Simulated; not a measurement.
# H₇InO₃Si₂: one molecule under many settings, part 2 of 2

Gaussian basis; the settings change from run to run.

### Step 6. HSE06/STO-3G

This run has charge +1, multiplicity 2, D3(BJ) with three-body dispersion, high accuracy.

Contents of in.yaml:

```yaml
crystal:
  periodic: [false, false, false]
  atoms:
    - {symbol: O, position_ang: [1.818804, 2.633996, -1.638099]}
    - {symbol: In, position_ang: [0.877691, 1.191652, -0.709696]}
    - {symbol: O, position_ang: [-0.954069, 0.716936, -1.255621]}
    - {symbol: Si, position_ang: [-2.110670, -0.306575, -0.723676]}
    - {symbol: O, position_ang: [1.711229, 0.202084, 0.756716]}
    - {symbol: Si, position_ang: [1.300952, -1.086804, 1.674699]}
    - {symbol: H, position_ang: [1.272848, 3.018156, -2.330056]}
    - {symbol: H, position_ang: [-2.076518, -0.435634, 0.762455]}
    - {symbol: H, position_ang: [-3.442199, 0.219482, -1.124970]}
    - {symbol: H, position_ang: [-1.933212, -1.665075, -1.306969]}
    - {symbol: H, position_ang: [2.542860, -1.727112, 2.180615]}
    - {symbol: H, position_ang: [0.530641, -2.089111, 0.882322]}
    - {symbol: H, position_ang: [0.461643, -0.672006, 2.832301]}
basis:
  gaussian: {orbitals: STO-3G}
total_charge: 1
magnetization: {spin_polarized: true, initial_magnetization: 1}
hamiltonian: {xc: {name: HSE06}, dispersion: d3bjatm}
accuracy: high
output: {forces: true}
```

Started as:

```console
$ dft run in.yaml --threads 4 --pin off --events-out ev --progress --plain --max-ram 11315MiB
```

Log:

```text
Functional definition: HSE06
  name "HSE06"
  cite "Heyd, Scuseria & Ernzerhof, J. Chem. Phys. 118, 8207 (2003) doi:10.1063/1.1564060"
  cite "Krukau, Vydrov, Izmaylov & Scuseria, J. Chem. Phys. 125, 224106 (2006) doi:10.1063/1.2404663"
  cite "Heyd & Scuseria, J. Chem. Phys. 120, 7274 (2004) doi:10.1063/1.1668634"
  cite "Ernzerhof & Perdew, J. Chem. Phys. 109, 3313 (1998) doi:10.1063/1.476928"
  cite "Perdew, Burke & Ernzerhof, Phys. Rev. Lett. 77, 3865 (1996) doi:10.1103/PhysRevLett.77.3865"
  parent pbe
  parameter a = 0.25
  parameter omega = 0.11/bohr
  # The whole range is PBE's own exchange, as in plane waves. The composition of these papers is wPBEh.
  exchange = pbe_x - a*pbe_x_sr(omega) + a*exact_x_sr(omega)
  correlation = pbe_c
1382 factors; integrals over basis functions are off by at most 4.5e-8 eV
105 factors; integrals over basis functions are off by at most 7.1e-10 eV
mean field evaluation 1: about -176392.1641 eV, gradient 4.6e1 eV
mean field evaluation 2: about -176364.1431 eV, gradient 7.8e1 eV
mean field evaluation 4: about -176406.5393 eV, gradient 2.7e1 eV
mean field evaluation 8: about -176411.6734 eV, gradient 2.0e-1 eV
mean field evaluation 16: about -176411.5882 eV, gradient 1.2e-2 eV
mean field evaluation 32: about -176411.5883 eV, gradient 1.1e-5 eV
mean field -176411.58832410 eV, -6483.0062948415 hartree, gradient 4.9e-8 eV, S^2 0.777495; 5 other end points of the search recorded, 0 dependent functions left out
the calculation of the forces begins
reference -176411.58832721 eV, -6483.0062949557 hartree; 54, 53 occupied and 13, 14 virtual orbitals, 1382 factors
Total energy: -176411.83364701 eV, -6483.0153102919 hartree
Atom 0 at     1.818804     2.633996    -1.638099 Å, force     1.113699    -2.754156     3.321142 eV/Å
Atom 1 at     0.877691     1.191652    -0.709696 Å, force     0.373990     0.330763    -0.107851 eV/Å
Atom 2 at    -0.954069     0.716936    -1.255621 Å, force     3.626872     2.090488    -0.110689 eV/Å
Atom 3 at    -2.110670    -0.306575    -0.723676 Å, force    -3.117696    -3.032884     1.299225 eV/Å
Atom 4 at     1.711229     0.202084     0.756716 Å, force    -0.607804     3.003806    -3.284393 eV/Å
Atom 5 at     1.300952    -1.086804     1.674699 Å, force    -1.061015    -3.324294     2.659741 eV/Å
Atom 6 at     1.272848     3.018156    -2.330056 Å, force    -1.965619     1.234937    -2.284682 eV/Å
Atom 7 at    -2.076518    -0.435634     0.762455 Å, force     0.161469     0.282372    -0.929085 eV/Å
Atom 8 at    -3.442199     0.219482    -1.124970 Å, force     0.923032    -0.071850     0.151691 eV/Å
Atom 9 at    -1.933212    -1.665075    -1.306969 Å, force     0.066073     0.977748     0.306615 eV/Å
Atom 10 at     2.542860    -1.727112     2.180615 Å, force    -0.605266     0.536431    -0.446755 eV/Å
Atom 11 at     0.530641    -2.089111     0.882322 Å, force     0.540889     0.788449     0.277703 eV/Å
Atom 12 at     0.461643    -0.672006     2.832301 Å, force     0.551377    -0.061810    -0.852662 eV/Å
Dipole moment:    -0.310062    -0.167173     0.002390 e Å
```

Wall time 14 s (4 threads of Arm Neoverse V1, shared host); peak memory 0.6 GiB.

Largest force 4.539 eV/Å, ⟨S²⟩ 0.777.

### Step 7. wB97X/STO-3G

Set apart from the defaults: high accuracy.

Edit in.yaml of step 6 so:

```diff
@@ -18,6 +18,3 @@
   gaussian: {orbitals: STO-3G}
-total_charge: 1
-magnetization: {spin_polarized: true, initial_magnetization: 1}
-hamiltonian: {xc: {name: HSE06}, dispersion: d3bjatm}
+hamiltonian: {xc: {name: wB97X}}
 accuracy: high
-output: {forces: true}
```

Same command.

Log (excerpt; [...] marks lines left out):

```text
Functional definition: wB97X
  name "wB97X"
  cite "Chai & Head-Gordon, J. Chem. Phys. 128, 084106 (2008) doi:10.1063/1.2834918"
  cite "Becke, J. Chem. Phys. 107, 8554 (1997) doi:10.1063/1.475007"
[...]
  # The coefficients of nought are those of the uniform gas.
[...]
      + exact_x_lr(omega)
[...]
      + integral(e_c_pw_opposite_spin*poly(b97_u_opposite, 1, cos1, cos2, cos3, cos4))
1382 factors; integrals over basis functions are off by at most 4.5e-8 eV
352 factors; integrals over basis functions are off by at most 1.3e-9 eV
[...]
mean field -176439.51092305 eV, -6484.0324314260 hartree, gradient 3.4e-8 eV, S^2 0.000000; 0 other end points of the search recorded, 0 dependent functions left out
reference -176439.51092019 eV, -6484.0324313212 hartree; 54, 54 occupied and 13, 13 virtual orbitals, 1382 factors
Total energy: -176439.51092019 eV, -6484.0324313212 hartree
```

It took 10 s on 4 threads of Arm Neoverse V1, shared host; peak memory 0.65 GiB.

### Step 8. B97M-V/def2-mTZVP

Options: charge +1, multiplicity 2, coordinates scaled by 1.25.

Contents of in.yaml:

```yaml
crystal:
  periodic: [false, false, false]
  atoms:
    - {symbol: O, position_ang: [2.273505, 3.292495, -2.047624]}
    - {symbol: In, position_ang: [1.097114, 1.489565, -0.887120]}
    - {symbol: O, position_ang: [-1.192586, 0.896170, -1.569526]}
    - {symbol: Si, position_ang: [-2.638337, -0.383218, -0.904595]}
    - {symbol: O, position_ang: [2.139036, 0.252605, 0.945895]}
    - {symbol: Si, position_ang: [1.626190, -1.358504, 2.093373]}
    - {symbol: H, position_ang: [1.591060, 3.772695, -2.912569]}
    - {symbol: H, position_ang: [-2.595647, -0.544543, 0.953068]}
    - {symbol: H, position_ang: [-4.302749, 0.274352, -1.406212]}
    - {symbol: H, position_ang: [-2.416515, -2.081344, -1.633711]}
    - {symbol: H, position_ang: [3.178575, -2.158890, 2.725768]}
    - {symbol: H, position_ang: [0.663301, -2.611388, 1.102903]}
    - {symbol: H, position_ang: [0.577054, -0.840008, 3.540377]}
basis:
  gaussian: {orbitals: def2-mTZVP}
total_charge: 1
magnetization: {spin_polarized: true, initial_magnetization: 1}
hamiltonian: {xc: {name: B97M-V}}
```

The command is unchanged.

Log (excerpt; [...] marks lines left out):

```text
Functional definition: B97M-V
  name "B97M-V"
  cite "Mardirossian & Head-Gordon, J. Chem. Phys. 142, 074111 (2015) doi:10.1063/1.4907719"
  cite "Becke, J. Chem. Phys. 107, 8554 (1997) doi:10.1063/1.475007"
  cite "Vydrov & Van Voorhis, J. Chem. Phys. 133, 244103 (2010) doi:10.1063/1.3521275"
  # Of w^i u^j: cxij and so on, Table III.
[...]
  gx(w, u) = cx00 + cx01*u + cx02*u^2 + (cx10 + cx11*u)*w
  gss(w, u) = css00 + css02*u^2 + css10*w + (css32*w^3 + css42*w^4)*u^2
  gos(w, u) = cos00 + cos01*u + cos03*u^3 + cos10*w + cos32*w^3*u^2
[...]
      + integral(e_c_pw_mod_opposite_spin*gos(b97_w_opposite, b97_u_opposite)) + vv10(b, c)
1556 factors; their error is unknown
[...]
mean field -27164.10404207 eV, -998.2624110551 hartree, gradient 5.0e-6 eV, S^2 1.352811; 12 other end points of the search recorded, 0 dependent functions left out
reference -27164.10415427 eV, -998.2624151783 hartree; 40, 39 occupied and 133, 134 virtual orbitals, 1556 factors
Total energy: -27164.10415427 eV, -998.2624151783 hartree
```

Run time: 3 min. Hardware: 4 threads of Arm Neoverse V1, shared host; peak memory 0.86 GiB.

⟨S²⟩ 1.353. The spin excess of 0.60 shows a contaminated determinant.

### Step 9. PBE-QIDH/def2-TZVPP

Set apart from the defaults: unrestricted orbitals, relativity set to scalar, high accuracy.

Contents of in.yaml:

```yaml
crystal:
  periodic: [false, false, false]
  atoms:
    - {symbol: O, position_ang: [1.818804, 2.633996, -1.638099]}
    - {symbol: In, position_ang: [0.877691, 1.191652, -0.709696]}
    - {symbol: O, position_ang: [-0.954069, 0.716936, -1.255621]}
    - {symbol: Si, position_ang: [-2.110670, -0.306575, -0.723676]}
    - {symbol: O, position_ang: [1.711229, 0.202084, 0.756716]}
    - {symbol: Si, position_ang: [1.300952, -1.086804, 1.674699]}
    - {symbol: H, position_ang: [1.272848, 3.018156, -2.330056]}
    - {symbol: H, position_ang: [-2.076518, -0.435634, 0.762455]}
    - {symbol: H, position_ang: [-3.442199, 0.219482, -1.124970]}
    - {symbol: H, position_ang: [-1.933212, -1.665075, -1.306969]}
    - {symbol: H, position_ang: [2.542860, -1.727112, 2.180615]}
    - {symbol: H, position_ang: [0.530641, -2.089111, 0.882322]}
    - {symbol: H, position_ang: [0.461643, -0.672006, 2.832301]}
basis:
  gaussian: {orbitals: def2-TZVPP}
magnetization: {spin_polarized: true, initial_magnetization: 0}
hamiltonian: {xc: {name: PBE-QIDH}, pseudopotentials: {relativity: scalar}}
accuracy: high
output: {forces: true}
```

The command is unchanged.

Log (excerpt; [...] marks lines left out):

```text
Functional definition: PBE-QIDH
  name "PBE-QIDH"
  cite "Brémond, Sancho-García, Pérez-Jiménez & Adamo, J. Chem. Phys. 141, 031101 (2014) doi:10.1063/1.4890314"
  cite "Perdew, Burke & Ernzerhof, Phys. Rev. Lett. 77, 3865 (1996) doi:10.1103/PhysRevLett.77.3865"
[...]
5932 factors; integrals over basis functions are off by at most 1.1e-7 eV
[...]
mean field -27187.47018208 eV, -999.1211008622 hartree, gradient 2.6e-8 eV, S^2 0.000000; 0 other end points of the search recorded, 0 dependent functions left out
17 core orbitals not correlated: weight in the atoms' cores, before any rotation towards them, 1.000 or more for the frozen orbitals, at most 0.000 for the correlated occupied ones
reference -27187.47018416 eV, -999.1211009388 hartree; 23, 23 occupied and 285, 285 virtual orbitals, 5932 factors
second order -38.37879787 eV of doubles, -0.00000000 eV of singles
[...]
Atom 3 at    -2.110670    -0.306575    -0.723676 Å, force    -0.014958     0.025060    -0.035070 eV/Å
Atom 4 at     1.711229     0.202084     0.756716 Å, force    -0.167745    -0.047999    -0.066842 eV/Å
Atom 5 at     1.300952    -1.086804     1.674699 Å, force     0.040546     0.014375     0.014968 eV/Å
Atom 6 at     1.272848     3.018156    -2.330056 Å, force     0.184859    -0.131476     0.235878 eV/Å
Atom 7 at    -2.076518    -0.435634     0.762455 Å, force     0.001199     0.019322    -0.188710 eV/Å
Atom 8 at    -3.442199     0.219482    -1.124970 Å, force     0.177582    -0.076128     0.057370 eV/Å
Atom 9 at    -1.933212    -1.665075    -1.306969 Å, force    -0.022720     0.178123     0.076837 eV/Å
Atom 10 at     2.542860    -1.727112     2.180615 Å, force    -0.173130     0.081083    -0.066399 eV/Å
Atom 11 at     0.530641    -2.089111     0.882322 Å, force     0.098694     0.132182     0.095880 eV/Å
Atom 12 at     0.461643    -0.672006     2.832301 Å, force     0.111598    -0.054502    -0.154543 eV/Å
Dipole moment:    -0.096905     0.134289    -0.191328 e Å
```

It took 4.7 min on 4 threads of Arm Neoverse V1, shared host; peak memory 4.8 GiB.

Largest force 0.327 eV/Å, dipole 1.22 D, ⟨S²⟩ 0.000.

### Step 10. r2SCAN50/def2-TZVPP

This run has relativity set to scalar.

Edit in.yaml of step 9 so:

```diff
@@ -18,5 +18,2 @@
   gaussian: {orbitals: def2-TZVPP}
-magnetization: {spin_polarized: true, initial_magnetization: 0}
-hamiltonian: {xc: {name: PBE-QIDH}, pseudopotentials: {relativity: scalar}}
-accuracy: high
-output: {forces: true}
+hamiltonian: {xc: {name: r2SCAN50}, pseudopotentials: {relativity: scalar}}
```

The command is unchanged.

Log (excerpt; [...] marks lines left out):

```text
Functional definition: r2SCAN50
  name "r2SCAN50"
  cite "Bursch, Neugebauer, Ehlert & Grimme, J. Chem. Phys. 156, 134105 (2022) doi:10.1063/5.0086040"
  cite "Furness, Kaplan, Ning, Perdew & Sun, J. Phys. Chem. Lett. 11, 8208 (2020) doi:10.1021/acs.jpclett.0c02405"
  cite "Furness, Kaplan, Ning, Perdew & Sun, J. Phys. Chem. Lett. 11, 9248 (2020) doi:10.1021/acs.jpclett.0c03077"
  parent r2scan
[...]
2089 factors; their error is unknown
[...]
mean field -27217.86339860 eV, -1000.2380309682 hartree, gradient 5.2e-5 eV, S^2 0.000000; 0 other end points of the search recorded, 0 dependent functions left out
reference -27217.86341207 eV, -1000.2380314631 hartree; 40, 40 occupied and 285, 285 virtual orbitals, 2089 factors
Total energy: -27217.86341207 eV, -1000.2380314631 hartree
Relativity: scalar
```

Run time: 10 s. Hardware: 4 threads of Arm Neoverse V1, shared host; peak memory 0.97 GiB.

### Step 11. All runs side by side

| level | charge | multiplicity | geometry | functions | energy (eV) | time |
| --- | --- | --- | --- | --- | --- | --- |
| PBE-QIDH/def2-SVPD | 0 | 1 | relaxed | 205 | -27149.961 | 24 s |
| SPW92/def2-mTZVP | 1 | 2 | relaxed | 173 | -27062.987 | 3.1 s |
| RPBE/def2-TZVPD | 0 | 1 | shaken | 325 | -27190.012 | 42 s |
| r2SCAN/def2-mTZVP | 0 | 1 | scaled | 173 | -27175.929 | 3.3 s |
| HSE06/STO-3G | 1 | 2 | relaxed | 67 | -176411.834 | 14 s |
| wB97X/STO-3G | 0 | 1 | relaxed | 67 | -176439.511 | 10 s |
| B97M-V/def2-mTZVP | 1 | 2 | scaled | 173 | -27164.104 | 3 min |
| PBE-QIDH/def2-TZVPP | 0 | 1 | relaxed | 325 | -27200.263 | 4.7 min |
| r2SCAN50/def2-TZVPP | 0 | 1 | relaxed | 325 | -27217.863 | 10 s |

### Step 12. What came out

The summary covers parts 1 to 2.

```
                                         quantity                         value
                                             runs                             9
                                         quickest       SPW92/def2-mTZVP, 3.1 s
                                          slowest  PBE-QIDH/def2-TZVPP, 4.7 min
spread of total energies, same state and geometry                   149289.5 eV
                  dipole, same state and geometry                1.10 to 1.22 D
```

What this shows: PBE-QIDH/def2-TZVPP took 92 times as long as SPW92/def2-mTZVP. The jobs differ in tasks and options as well as level. The totals spread over 149290 eV; they can't be compared across methods or bases. Some of these runs are scalar-relativistic and others not, which shifts the totals of all-electron atoms past neon by several eV an atom and more; core potentials, where a basis has them, take the core out of the total altogether. At the PBE0-D4/def2-TZVP geometry and in the same state, the sound runs without point charges leave forces up to 0.93 eV/Å (PBE-QIDH/def2-SVPD), against 7.5 eV/Å where the atoms were moved.
